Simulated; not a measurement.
# In2O3: F on a O site, part 3 of 4

What does F on a O site do to the electrons of In2O3 (R-3c host)? The defect is relaxed in a supercell and its densities are compared with the perfect crystal's.

DFT PBE, scalar-relativistic, plane waves, PAW.

**5. Energy-resolved densities of the defect cell**

Input file input.yaml:

```yaml
crystal:
  lattice:
    - [-5.487, -3.167921, 4.836667]
    - [5.487, -3.167921, 4.836667]
    - [0.0, 6.335842, 4.836667]
  atoms:
    - { symbol: In, position: [0.357408564, 0.3595797655, 0.3609902909] }
    - { symbol: In, position: [0.861593502, 0.857388153, 0.3514619068] }
    - { symbol: In, position: [0.8678123624, 0.3563369176, 0.8632348711] }
    - { symbol: In, position: [0.3574542638, 0.8593249056, 0.8583244368] }
    - { symbol: In, position: [0.1426309278, 0.1382377009, 0.1493234049] }
    - { symbol: In, position: [0.6404820947, 0.6425595851, 0.1396015871] }
    - { symbol: In, position: [0.6432481435, 0.1319709374, 0.637351832] }
    - { symbol: In, position: [0.140000171, 0.6419013807, 0.6419214935] }
    - { symbol: In, position: [0.6485689654, 0.6581984324, 0.6384350119] }
    - { symbol: In, position: [0.1369924383, 0.1382834742, 0.6373597171] }
    - { symbol: In, position: [0.1443596587, 0.6399642831, 0.1423319586] }
    - { symbol: In, position: [0.6397931844, 0.1433590784, 0.1425462342] }
    - { symbol: In, position: [0.8612560015, 0.862924395, 0.8632195077] }
    - { symbol: In, position: [0.3415035433, 0.351039629, 0.8621817115] }
    - { symbol: In, position: [0.3597507223, 0.8553508437, 0.3580433278] }
    - { symbol: In, position: [0.8564977923, 0.3599729027, 0.3581517643] }
    - { symbol: F, position: [0.5927580589, 0.4069489126, 0.7503637275] }
    - { symbol: O, position: [0.1038130783, 0.8956134152, 0.7500790081] }
    - { symbol: O, position: [0.1013926231, 0.3963000864, 0.2510572309] }
    - { symbol: O, position: [0.6035392099, 0.8984734376, 0.2496457522] }
    - { symbol: O, position: [0.7478990129, 0.6029546028, 0.3973819481] }
    - { symbol: O, position: [0.25324044, 0.1008207892, 0.398672172] }
    - { symbol: O, position: [0.2503160585, 0.599639636, 0.8970376041] }
    - { symbol: O, position: [0.7442932586, 0.1087440832, 0.8939662129] }
    - { symbol: O, position: [0.3998985598, 0.7491255126, 0.603279392] }
    - { symbol: O, position: [0.8911615897, 0.255279614, 0.6066593939] }
    - { symbol: O, position: [0.89892319, 0.7468592041, 0.1019334312] }
    - { symbol: O, position: [0.3968225578, 0.2519870804, 0.1032662607] }
    - { symbol: O, position: [0.3984255256, 0.6014975005, 0.250118422] }
    - { symbol: O, position: [0.8954883768, 0.1044550286, 0.2503694422] }
    - { symbol: O, position: [0.8940695654, 0.5997495821, 0.7528197481] }
    - { symbol: O, position: [0.3999039904, 0.1054301498, 0.7478617296] }
    - { symbol: O, position: [0.2464011817, 0.3958961449, 0.6056792891] }
    - { symbol: O, position: [0.7648546826, 0.8985333233, 0.600069439] }
    - { symbol: O, position: [0.7464977269, 0.3982455599, 0.0989185859] }
    - { symbol: O, position: [0.2509855286, 0.896006511, 0.1028575618] }
    - { symbol: O, position: [0.6016043211, 0.2533664838, 0.4016867416] }
    - { symbol: O, position: [0.1037275635, 0.7487090886, 0.3975334145] }
    - { symbol: O, position: [0.1012419147, 0.2347099829, 0.900649579] }
    - { symbol: O, position: [0.6036751388, 0.7534849205, 0.8948566955] }
magnetization:
  spin_polarized: true
basis:
  ecutwfc: 420
  fft_grid_basis: typed
kpoints:
  mp_grid: { grid: [3, 3, 3] }
hamiltonian:
  xc: pbe
  pseudopotentials: { kind: paw }
scf:
  occupations: { method: gaussian, width: 0.05 }
  n_extra_bands: 15
output:
  forces: true
  stress: false
  eigenvalues: true
  bader: false
  write_density: false
  volumetric_format: npy
  populations: true
  band_densities:
    - { e_range: [-0.25, 0.25] }
    - { e_range: [-1.2, 0.0] }
    - { e_range: [0.0, 1.2] }
  dos:
    e_range: [-30, 8]
    de: 0.02
    method: { smearing: { sigma: 0.03, scheme: gaussian } }
    projected: { site_lists: { F: [F], In: [In], O: [O] } }
checkpoint:
  read: start.run
  write: ck
  compress: false
  write_wavefunctions: false
  write_every: 100000
```

On the command line:

```sh
$ dft run input.yaml --threads 4 --pin off --max-ram 10240MiB --backend cpu --events-out ev --progress --plain --runs-dir out
```

The log of the run, cut to the lines that bear on the results:

```text
Warning: checkpoint.read: spin seed differs: saved 6c76ed84ca46…, current 742932df1470…; the loaded state replaces the seed-built initial guess (but the starting_ns of a DFT+U solve that opens without the state's occupation matrices), so the run may converge into the producing seed's [...]
Warning: RAYON_NUM_THREADS=4 ignored (pool sized by the plan → 4); use --threads N
scf.n_extra_bands = 15 over 177 filled bands (N_el = 353.0): the run solves 192 bands
[...]
Pseudopotentials: kind: paw
Pseudopotential: In, paw, valence charge 13, recommended cutoff 420 eV (normal), In.paw
[...]
    32      O      6.7418     0.0000
    33      O      6.7484     0.0000
    34      O      6.7422     0.0000
    35      O      6.7440    -0.0000
    36      O      6.7421     0.0000
    37      O      6.7439    -0.0000
    38      O      6.7485     0.0000
    39      O      6.7420     0.0000
  spilling = 0.002962 (of n_electrons = 353.000000)
--- Band densities, each state counted as filled ---
  window                                       electrons  max residual (eV)  cut levels
  e_range: [-0.25, 0.25]             0.444444 + 0.444444             2.2e-6           0
  e_range: [-1.2, 0]                 0.444444 + 0.444444             2.2e-6           0
  e_range: [0, 1.2]                  0.740741 + 0.740741             2.0e-6           0
```

Run time: 5.7 min. Hardware: 4 threads of Arm Neoverse V1, shared host; peak memory 3.3 GiB.

A state near the Fermi level.

The state is spread through the supercell, as for a shallow or band-like state: about 35 % lies on the atoms within 3.2 Å of the site, which are 30 % of all atoms. Its character is In 5s (35 %), O 2p (30 %) and O 2s (20 %). The perfect supercell's gap is 1.3 eV at this level.

(Continued in part 4 of 4.)
